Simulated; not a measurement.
# Ba2N: further runs on the relaxed cell, part 2 of 2

Aim: for Ba2N, relax it again with other functionals.

DFT PBE+D3(BJ), scalar-relativistic, plane waves, PAW. Steps at another level of theory say so in their titles or inputs.

## (3) Relaxing with PBE

Input file input.yaml:

```yaml
crystal:
  lattice:
    - [1.9820657799, 1.1443462116, 7.4239091324]
    - [-1.9820657799, 1.1443462116, 7.4239091324]
    - [0.0, -2.2886924232, 7.4239091324]
  atoms:
    - { symbol: Ba, position: [0.2662808586, 0.2662808586, 0.2662808586] }
    - { symbol: Ba, position: [0.7337191414, 0.7337191414, 0.7337191414] }
    - { symbol: "N", position: [0.0, 0.0, 0.0] }
basis:
  ecutwfc: 420
kpoints:
  mp_grid: { grid: [12, 12, 12] }
hamiltonian:
  xc: pbe
scf:
  occupations: { method: gaussian, width: 0.1 }
output:
  forces: true
  stress: true
  eigenvalues: true
relax:
  adjacent_minimum: "off"
  f_tol: 0.005
  max_steps: 50
  cell: { stress_tol: 0.05 }
```

What it wrote:

```text
Warning: RAYON_NUM_THREADS=1 ignored (pool sized by the plan → 1); use --threads N
basis.fft_grid_basis auto: the FFT boxes are laid along the combinations [[1, 0, -1], [0, 1, -1], [0, 0, 1]] of the cell's own vectors, 3.964, 3.964 and 7.769 Å long. The dense box has 27×27×54 points. Along the cell's own vectors, as sized, it would have 54×54×54, 4.00 times as many. Of the 12 symmetry operations that the crystal satisfies within crystal.symmetry.tolerance (time reversal apart; of a slab, those that keep its plane) the dense box along the cell's own vectors carries 12, and the one as laid loses 8 of those. basis.fft_grid_basis: typed keeps the cell's own vectors: state it where this run's energies or levels are differenced outside the engine with another run's, or held beside a run that keeps those vectors.
Engine: dft, aarch64-unknown-linux-gnu
Pseudopotentials: kind: paw
Pseudopotential: Ba, paw, valence charge 10, recommended cutoff 420 eV (normal), Ba.paw
Pseudopotential: N, paw, valence charge 5, recommended cutoff 420 eV (normal), N.paw
Functional definition: PBE
  parameter kappa = 0.804
  parameter beta = 0.06672455060314922
  exchange = pbe_x(kappa = kappa, mu = beta*pi^2/3)
  correlation = pbe_c(beta = beta)
Crystal: 3 atoms, lattice volume = 101.032 Å³
Basis set: ecut = 420 eV, 1987 PW (Γ), FFT grids on a1−a3, a2−a3, a3, exchange–correlation on 54×54×108 points (8 copies of the dense FFT grid, shifted against one another)
Bands: 17, of which v1, the nominal top of the filled ones, is band 13 counted from 1 (12 counted from 0)
Symmetry: 12 space group operations
Space group: R-3m (ITA 166), of the structure as read, at distance tolerance 4.7e-5 Å
k-points: 189 of 1728
Non-local potential: Ba, projectors of the file, l = 0: 3, l = 1: 2, l = 2: 2, l = 3: 2
Non-local potential: N, projectors of the file, l = 0: 2, l = 1: 2, l = 2: 1
PAW form: soft (Blöchl's): semilocal exchange-correlation on the pseudo side does not see the compensation charge
PAW one-centre angular grid: Ba, 194 points (default); XC on 64 Gauss nodes
PAW one-centre angular grid: N, 110 points (default); XC on 64 Gauss nodes
Initial density: superposition of atomic densities (neutral atoms: chi_scale 0, normalization atom), corrected by the library's trained network
Initial wavefunctions: pseudopotential atomic-orbital guess
Functional: x = pbe(κ = 0.804, μ = 0.2195149727645171), c = pbe(β = 0.06672455060314922)
SCF iter   1: F=—  HF=-12284.403983 eV  |F-HF|=—  |Δ(HF+E_count)|=         —  Δρ=4.72e-3  dr2=4.89e-2  ethr=1.77e-3  ⟨swp⟩=6.8  Hψ=19696  notcnv=0
preconditioner: auto → Kerker (q_TF=auto, 2.162 Å⁻¹)  [metal: Δε(μ)=0.003 eV  Ē_g=11.015 eV  σ=0.100 eV  W_gap=0.02  n_scr=22 (ndim 8)  ℏωp=16.9 eV  f_vac=0.000  D(μ)=2.52/eV (n_scr^D=16)]
SCF iter   2: F=—  HF=-12284.396730 eV  |F-HF|=—  |Δ(HF+E_count)|=   7.25e-3  Δρ=2.51e-3  dr2=7.04e-3  ethr=1.96e-4  ⟨swp⟩=2.0  Hψ=5612  notcnv=0  defer=11
SCF iter   3: F=—  HF=-12284.395796 eV  |F-HF|=—  |Δ(HF+E_count)|=   9.34e-4  Δρ=8.67e-4  dr2=3.62e-3  ethr=2.81e-5  ⟨swp⟩=2.0  Hψ=3763  notcnv=0  defer=11
SCF iter   4: F=—  HF=-12284.395355 eV  |F-HF|=—  |Δ(HF+E_count)|=   4.40e-4  Δρ=2.36e-4  dr2=2.35e-4  ethr=1.45e-5  ⟨swp⟩=2.7  Hψ=5011  notcnv=0  defer=11
SCF iter   5: F=—  HF=-12284.395332 eV  |F-HF|=—  |Δ(HF+E_count)|=   2.34e-5  Δρ=1.00e-4  dr2=3.10e-5  ethr=9.39e-7  ⟨swp⟩=1.6  Hψ=3313  notcnv=0  defer=11
SCF iter   6: F=—  HF=-12284.395337 eV  |F-HF|=—  |Δ(HF+E_count)|=   4.57e-6  Δρ=2.37e-5  dr2=2.01e-6  ethr=1.24e-7  ⟨swp⟩=2.7  Hψ=5316  notcnv=0  defer=11
SCF iter   7: F=-12284.395337 eV  HF=-12284.395337 eV  |F-HF|=3.54e-9  |Δ(HF+E_count)|=   1.57e-8  Δρ=6.91e-6  dr2=9.73e-8  ethr=4.00e-10  ⟨swp⟩=5.8  Hψ=19195  notcnv=0
SCF 1 converged in 7 iterations: F = -12284.395337 eV  dr2 = 9.73e-8
relax step   1: F+E_penalty+E_count = -12284.39533652 eV  Δ(F+E_penalty+E_count) = +0.000e0 eV  max|allowed force component| = 2.205e-3 eV/Å  Δτ_max = 0.0000 Å  P = +1.041 GPa  Ω = 101.032 Å³  (7 SCF iters, dr2 threshold 1.00e-7 eV, accepted)
Crystal: 3 atoms, lattice volume = 109.270 Å³
Basis set: ecut = 420 eV, 2113 PW (Γ), FFT grids on a1−a3, a2−a3, a3, exchange–correlation on 54×54×108 points (8 copies of the dense FFT grid, shifted against one another)
Initial density: handed on by an earlier stage of this run
Initial wavefunctions: those handed on with the density
iter 1 solved again at ethr=5.06e-4 eV; its pass at ethr=3.10e-3 eV (dr2=1.26e-1 eV) is discarded
SCF iter   1: F=—  HF=-12284.394040 eV  |F-HF|=—  |Δ(HF+E_count)|=         —  Δρ=6.52e-3  dr2=1.26e-1  ethr=5.06e-4  ⟨swp⟩=1.0  Hψ=24363  notcnv=0
preconditioner: auto → Kerker (q_TF=auto, 2.134 Å⁻¹)  [metal: Δε(μ)=0.011 eV  Ē_g=11.158 eV  σ=0.100 eV  W_gap=0.06  n_scr=22 (ndim 8)  ℏωp=16.3 eV  f_vac=0.000  D(μ)=2.23/eV (n_scr^D=16)]
SCF iter   2: F=—  HF=-12284.382681 eV  |F-HF|=—  |Δ(HF+E_count)|=   1.14e-2  Δρ=3.63e-3  dr2=3.45e-2  ethr=5.05e-4  ⟨swp⟩=2.0  Hψ=3896  notcnv=0
SCF iter   3: F=—  HF=-12284.379375 eV  |F-HF|=—  |Δ(HF+E_count)|=   3.31e-3  Δρ=2.21e-3  dr2=1.81e-2  ethr=1.38e-4  ⟨swp⟩=2.1  Hψ=4512  notcnv=0
SCF iter   4: F=—  HF=-12284.377058 eV  |F-HF|=—  |Δ(HF+E_count)|=   2.32e-3  Δρ=5.22e-4  dr2=3.15e-4  ethr=7.25e-5  ⟨swp⟩=2.6  Hψ=5242  notcnv=0
SCF iter   5: F=—  HF=-12284.377173 eV  |F-HF|=—  |Δ(HF+E_count)|=   1.15e-4  Δρ=8.62e-5  dr2=3.23e-5  ethr=1.26e-6  ⟨swp⟩=2.6  Hψ=6292  notcnv=0
SCF iter   6: F=—  HF=-12284.377186 eV  |F-HF|=—  |Δ(HF+E_count)|=   1.26e-5  Δρ=3.42e-5  dr2=1.93e-6  ethr=1.29e-7  ⟨swp⟩=2.4  Hψ=5139  notcnv=0
SCF iter   7: F=-12284.377188 eV  HF=-12284.377188 eV  |F-HF|=1.64e-7  |Δ(HF+E_count)|=   1.65e-6  Δρ=1.07e-5  dr2=2.48e-7  ethr=1.20e-9  ⟨swp⟩=9.2  Hψ=21828  notcnv=0
SCF 2 converged in 7 iterations: F = -12284.377188 eV  dr2 = 2.48e-7
relax step   2: F+E_penalty+E_count = -12284.37718779 eV  Δ(F+E_penalty+E_count) = +1.815e-2 eV  max|allowed force component| = 4.213e-1 eV/Å  Δτ_max = 0.0993 Å  P = +0.168 GPa  Ω = 109.270 Å³  energy of the carried Pulay correction = -4.310e-3 eV  (7 SCF iters, dr2 threshold 3.00e-7 eV, rejected (line search))
Crystal: 3 atoms, lattice volume = 104.990 Å³
Basis set: ecut = 420 eV, 2041 PW (Γ), FFT grids on a1−a3, a2−a3, a3, exchange–correlation on 54×54×108 points (8 copies of the dense FFT grid, shifted against one another)
iter 1 solved again at ethr=1.11e-3 eV; its pass at ethr=3.10e-3 eV (dr2=2.78e-1 eV) is discarded
SCF iter   1: F=—  HF=-12284.440595 eV  |F-HF|=—  |Δ(HF+E_count)|=         —  Δρ=9.84e-3  dr2=2.85e-1  ethr=1.11e-3  ⟨swp⟩=1.0  Hψ=24370  notcnv=0
preconditioner: auto → Kerker (q_TF=auto, 2.148 Å⁻¹)  [metal: Δε(μ)=0.005 eV  Ē_g=10.882 eV  σ=0.100 eV  W_gap=0.03  n_scr=22 (ndim 8)  ℏωp=16.6 eV  f_vac=0.000  D(μ)=2.20/eV (n_scr^D=16)]
SCF iter   2: F=—  HF=-12284.412546 eV  |F-HF|=—  |Δ(HF+E_count)|=   2.80e-2  Δρ=5.44e-3  dr2=5.39e-2  ethr=1.11e-3  ⟨swp⟩=2.1  Hψ=4634  notcnv=0
SCF iter   3: F=—  HF=-12284.405270 eV  |F-HF|=—  |Δ(HF+E_count)|=   7.28e-3  Δρ=2.27e-3  dr2=3.25e-2  ethr=2.16e-4  ⟨swp⟩=2.0  Hψ=4459  notcnv=0
SCF iter   4: F=—  HF=-12284.399207 eV  |F-HF|=—  |Δ(HF+E_count)|=   6.06e-3  Δρ=6.24e-4  dr2=2.70e-3  ethr=1.30e-4  ⟨swp⟩=2.6  Hψ=4903  notcnv=0
SCF iter   5: F=—  HF=-12284.398729 eV  |F-HF|=—  |Δ(HF+E_count)|=   4.78e-4  Δρ=2.00e-4  dr2=1.05e-4  ethr=1.08e-5  ⟨swp⟩=2.4  Hψ=4597  notcnv=0
SCF iter   6: F=—  HF=-12284.398723 eV  |F-HF|=—  |Δ(HF+E_count)|=   5.75e-6  Δρ=5.51e-5  dr2=6.48e-6  ethr=4.21e-7  ⟨swp⟩=2.2  Hψ=5442  notcnv=0
SCF iter   7: F=—  HF=-12284.398736 eV  |F-HF|=—  |Δ(HF+E_count)|=   1.29e-5  Δρ=1.55e-5  dr2=5.15e-7  ethr=2.59e-8  ⟨swp⟩=2.6  Hψ=5116  notcnv=0
SCF iter   8: F=—  HF=-12284.398736 eV  |F-HF|=—  |Δ(HF+E_count)|=   1.75e-7  Δρ=4.10e-6  dr2=2.64e-8  ethr=2.06e-9  ⟨swp⟩=2.6  Hψ=5245  notcnv=0
SCF iter   9: F=—  HF=-12284.398736 eV  |F-HF|=—  |Δ(HF+E_count)|=   1.85e-8  Δρ=1.17e-6  dr2=2.65e-9  ethr=1.05e-10  ⟨swp⟩=2.6  Hψ=5467  notcnv=0
SCF iter  10: F=—  HF=-12284.398736 eV  |F-HF|=—  |Δ(HF+E_count)|=   1.62e-9  Δρ=2.65e-7  dr2=1.20e-10  ethr=1.06e-11  ⟨swp⟩=2.8  Hψ=5394  notcnv=0
SCF iter  11: F=-12284.398736 eV  HF=-12284.398736 eV  |F-HF|=3.64e-12  |Δ(HF+E_count)|=  9.28e-11  Δρ=7.53e-8  dr2=1.07e-11  ethr=1.00e-12  ⟨swp⟩=7.1  Hψ=17963  notcnv=0
the search or the solves at the SCF's close seem to have found levels that the self-consistency loop had missed (the run counts 1). By its estimate they hold under 1e-12 electrons; where the run keeps them, the occupations were computed again with them
SCF 3 converged in 11 iterations: F = -12284.398736 eV  dr2 = 1.07e-11
relax step   3: F+E_penalty+E_count = -12284.39873596 eV  Δ(F+E_penalty+E_count) = -3.399e-3 eV  max|allowed force component| = 2.810e-1 eV/Å  Δτ_max = 0.0091 Å  P = -0.347 GPa  Ω = 104.990 Å³  energy of the carried Pulay correction = -2.113e-3 eV  (11 SCF iters, accepted)
[... 12 lines left out ...]
relax step   4: F+E_penalty+E_count = -12284.40836829 eV  Δ(F+E_penalty+E_count) = -9.632e-3 eV  max|allowed force component| = 9.765e-3 eV/Å  Δτ_max = 0.0424 Å  P = +0.037 GPa  Ω = 105.922 Å³  energy of the carried Pulay correction = -2.601e-3 eV  (7 SCF iters, dr2 threshold 3.00e-7 eV, accepted)
[... 9 lines left out ...]
relax step   5: F+E_penalty+E_count = -12284.40832817 eV  Δ(F+E_penalty+E_count) = +4.012e-5 eV  max|allowed force component| = 2.529e-4 eV/Å  Δτ_max = 0.0003 Å  P = +0.000 GPa  Ω = 106.048 Å³  energy of the carried Pulay correction = -2.667e-3 eV  (5 SCF iters, dr2 threshold 1.35e-8 eV, accepted)
[... 11 lines left out ...]
relax step   6: F+E_penalty+E_count = -12284.41176664 eV  Δ(F+E_penalty+E_count) = -3.438e-3 eV  max|allowed force component| = 2.060e-4 eV/Å  Δτ_max = 0.0000 Å  P = +0.050 GPa  Ω = 106.048 Å³  stress off target by 5.19e-2 GPa  SCF on the basis re-selected at this cell (its energy is not comparable with the rows above)  (7 SCF iters)
[... 12 lines left out ...]
relax step   7: F+E_penalty+E_count = -12284.41167284 eV  Δ(F+E_penalty+E_count) = +9.380e-5 eV  max|allowed force component| = 4.488e-5 eV/Å  Δτ_max = 0.0019 Å  P = +0.004 GPa  Ω = 106.312 Å³  energy of the carried Pulay correction = -1.393e-4 eV  (6 SCF iters, dr2 threshold 6.74e-9 eV, accepted)
iter 1 solved again at ethr=1.35e-6 eV; its pass at ethr=3.10e-3 eV (dr2=3.37e-4 eV) is discarded
SCF iter   1: F=—  HF=-12284.411812 eV  |F-HF|=—  |Δ(HF+E_count)|=         —  Δρ=6.27e-6  dr2=8.80e-9  ethr=1.35e-6  ⟨swp⟩=2.7  Hψ=27820  notcnv=0
eigensolver tolerance schedule: the retry pair's looser diagonalisation over-reported the residual by 38323.05 of it (diagonalisation noise at an unbounded share of the residual, at the tolerance the schedule requests for it); recorded, not acted on — ethr = c·dr2/N_el stays at c = 1.0e-1
preconditioner: auto → Kerker (q_TF=auto, 2.143 Å⁻¹)  [metal: Δε(μ)=0.022 eV  Ē_g=11.059 eV  σ=0.100 eV  W_gap=0.12  n_scr=22 (ndim 8)  ℏωp=16.5 eV  f_vac=0.000  D(μ)=2.50/eV (n_scr^D=16)]
SCF iter   2: F=—  HF=-12284.411816 eV  |F-HF|=—  |Δ(HF+E_count)|=   4.74e-6  Δρ=3.23e-6  dr2=8.33e-9  ethr=3.52e-11  ⟨swp⟩=3.1  Hψ=7953  notcnv=0
SCF iter   3: F=—  HF=-12284.411816 eV  |F-HF|=—  |Δ(HF+E_count)|=   6.11e-9  Δρ=1.71e-6  dr2=1.67e-9  ethr=3.33e-11  ⟨swp⟩=2.0  Hψ=3712  notcnv=0
SCF iter   4: F=—  HF=-12284.411816 eV  |F-HF|=—  |Δ(HF+E_count)|=   2.71e-9  Δρ=4.03e-7  dr2=5.04e-10  ethr=6.66e-12  ⟨swp⟩=2.0  Hψ=5193  notcnv=0
SCF iter   5: F=—  HF=-12284.411816 eV  |F-HF|=—  |Δ(HF+E_count)|=  4.73e-11  Δρ=1.33e-7  dr2=1.00e-10  ethr=2.02e-12  ⟨swp⟩=2.0  Hψ=3589  notcnv=0
SCF iter   6: F=-12284.411816 eV  HF=-12284.411816 eV  |F-HF|=1.82e-12  |Δ(HF+E_count)|=  1.09e-11  Δρ=3.28e-8  dr2=2.30e-12  ethr=1.00e-12  ⟨swp⟩=4.6  Hψ=15102  notcnv=0
SCF 8 converged in 6 iterations: F = -12284.411816 eV  dr2 = 2.30e-12
relax step   8: F+E_penalty+E_count = -12284.41181649 eV  Δ(F+E_penalty+E_count) = -1.437e-4 eV  max|allowed force component| = 1.539e-5 eV/Å  Δτ_max = 0.0000 Å  P = +0.005 GPa  Ω = 106.312 Å³  stress off target by 5.24e-3 GPa  SCF on the basis re-selected at this cell (its energy is not comparable with the rows above)  (6 SCF iters)
basis re-selected at this cell: Δ(F+E_penalty+E_count) = -1.437e-4 eV, ΔP = +0.001 GPa vs the last step (what re-selecting the basis moved, of the pressure what is left beyond the Pulay correction that the steps carried, after the strain that the cell walked since its last selection, with what the two solves' SCF thresholds leave and, on support functions, any second-order correction that the steps lacked; it is no measure of the basis error at this ecutwfc). This SCF's stress stands 5.24e-3 GPa from its target on what of the cell is left free (relax.cell.stress_tol is 5.00e-2 GPa) and its largest allowed force component is 1.54e-5 eV/Å (relax.f_tol is 5.00e-3 eV/Å): within both
SCF converged after 6 iterations
Free energy (F): -12284.411816 eV
Harris-Foulkes:  -12284.411816 eV  (|F-HF|=1.82e-12)
Internal energy: -12284.399319 eV  (E = F + TS)
E sigma→0 (E₀):  -12284.405568 eV
Entropy (-TS):   -0.012498 eV (-4.166 meV/atom)
Fermi energy:    7.772686 eV
--- Per-component energies (eV) ---
  E_band       = -115.006956
  E_kinetic    = 465.438091
  E_local      = -1256.429746  (includes V_loc(G=0)·N_el)
  E_nonlocal   = 160.345871
  E_hartree    = 476.818838
  E_xc         = -396.637657
  E_vxc        = -348.245615  (∫ρ·V_xc dr)
  E_paw        = -10578.296634  (= ΣΔE_a)
  E_vpaw       = -89.753365  (= ΣTr[D̂ρ^β])
  E_aug_tail   = 0.000085  (compensation charges beyond the density's cutoff)
  E_ewald      = -1155.638167
  E_smearing   = -0.012498  (= −TS)
  E_closure    = 0.000000  (closes the sum)
  Σ components = -12284.411816   (vs F -12284.411816, Δ=0.00e0)
--- Forces (eV/Å), atoms counted from 1 ---
  atom   1  Ba     0.00000000    -0.00000000     0.00001539
  atom   2  Ba     0.00000000     0.00000000    -0.00001539
  atom   3  N     -0.00000000    -0.00000000     0.00000000
  max |Σ_I F_I| component: 2.31e-18 eV/Å
--- Stress (GPa, compression-positive) ---
        0.005081       0.000000      -0.000000
        0.000000       0.005081      -0.000000
       -0.000000      -0.000000       0.005243
  P = ⅓ Tr σ = 0.0051 GPa (0.051 kbar)
--- Band table (eV; the first three rows and the last of 189) ---
  k-point 0: bands = ["-20.4614", "-20.2978", "-6.8799", "-5.2696", "-5.2696", "-5.2035", "-5.1564", "-5.1564", "-3.4454", "4.9438", "5.7432", "5.7432", "6.2269", "9.3764", "9.6521", "10.1625", "10.1625"]
  k-point 1: bands = ["-20.4516", "-20.2931", "-6.8676", "-5.3774", "-5.2975", "-5.2440", "-5.1811", "-5.1606", "-3.4035", "5.0611", "5.5694", "5.7762", "6.5294", "9.3561", "9.4844", "10.0713", "10.2621"]
  k-point 2: bands = ["-20.4242", "-20.2803", "-6.8458", "-5.6167", "-5.4165", "-5.3653", "-5.1803", "-5.1797", "-3.3367", "5.2811", "5.5260", "5.8580", "6.9637", "8.9054", "9.6308", "9.9246", "10.5302"]
  k-point 188: bands = ["-20.4583", "-20.3011", "-6.8372", "-5.2940", "-5.2665", "-5.2665", "-5.1596", "-5.1596", "-3.4006", "4.8436", "5.7479", "5.7479", "6.9851", "8.1015", "9.8689", "10.2211", "10.2211"]
--- Relaxed structure (6 steps of the walk, 5 accepted, 2 SCFs on fresh bases) ---
  F+E_penalty+E_count = -12284.41181649 eV   max|allowed force component| = 1.539e-5 eV/Å   (the final SCF, on the basis selected at the relaxed cell)
  cell:  # Å, volume = 106.3125 Å³
    - [2.0102834126359705, 1.1606376694328175, 7.594149001984496]
    - [-2.0102834126359705, 1.1606376694328175, 7.594149001984496]
    - [3.537356226975523e-17, -2.321275338865635, 7.594149001984496]
  atoms:
    - { symbol: Ba, position: [0.2678705797960238, 0.2678705797960238, 0.2678705797960238] }
    - { symbol: Ba, position: [0.7321294202039761, 0.7321294202039761, 0.7321294202039761] }
    - { symbol: N, position: [-3.569914353639197e-20, -3.569914353639198e-20, -3.5699143536391967e-20] }
```

Wall time 3 min (1 thread of an Arm CPU, shared host); peak memory 0.64 GiB.

The steps of the relaxation:

```
step  E - E(step 1) (eV/cell)  largest force component (eV/Å)  pressure (GPa)  volume (Å³)
   1                   0.0000                          0.0022            1.04       101.03
   2                   0.0181                          0.4213            0.17       109.27
   3                  -0.0034                          0.2810           -0.35       104.99
   4                  -0.0130                          0.0098            0.04       105.92
   5                  -0.0130                          0.0003            0.00       106.05
   6                  -0.0164                          0.0002            0.05       106.05
   7                  -0.0163                          0.0000            0.00       106.31
   8                  -0.0165                          0.0000            0.01       106.31
```

Step 1 is the start. Steps 6, 8 each repeat the geometry before them on a plane-wave basis chosen anew, so the energy can jump there without any move. The walk judges its steps with a correction for the finite basis (Pulay term) that this column leaves out, so accepted steps can climb here and lower ones be refused.

Lengths and angles in the start's conventional setting:

|  | before | after | change |
| --- | --- | --- | --- |
| a (Å) | 3.964 | 4.021 | +1.4 % |
| b (Å) | 3.964 | 4.021 | +1.4 % |
| c (Å) | 22.272 | 22.782 | +2.3 % |
| volume (Å³/atom) | 33.68 | 35.44 | +5.2 % |
| shortest distance (Å) | 2.733 | 2.759 | +1.0 % |
| space group (0.01 Å) | R-3m | R-3m | same |

The run keeps the 12 symmetry operations of the start, so it could not have lowered the symmetry.

## (4) One structure, several functionals

Lengths are those of the vectors of the cell that was run.

| functional | a (Å) | b (Å) | c (Å) | volume (Å³/atom) | against the listed cell | gap on the mesh (eV) |
| --- | --- | --- | --- | --- | --- | --- |
| PBE+D3(BJ) | 7.769 | 7.769 | 7.769 | 33.68 | -0.5 % | 0.00 |
| PBEsol | 7.827 | 7.827 | 7.827 | 33.29 | -1.6 % | 0.00 |
| PBE | 7.941 | 7.941 | 7.941 | 35.44 | +4.7 % | 0.00 |

## (5) What this shows

The summary covers parts 1 to 2.

The volumes rise in the order PBEsol, PBE+D3(BJ), PBE, over 6.4 %. PBE+D3(BJ) comes nearest to the reported cell (-0.5 %), which holds thermal expansion that these runs lack. The final runs have no spin polarisation, so no magnetic state was tried and one may lie lower.
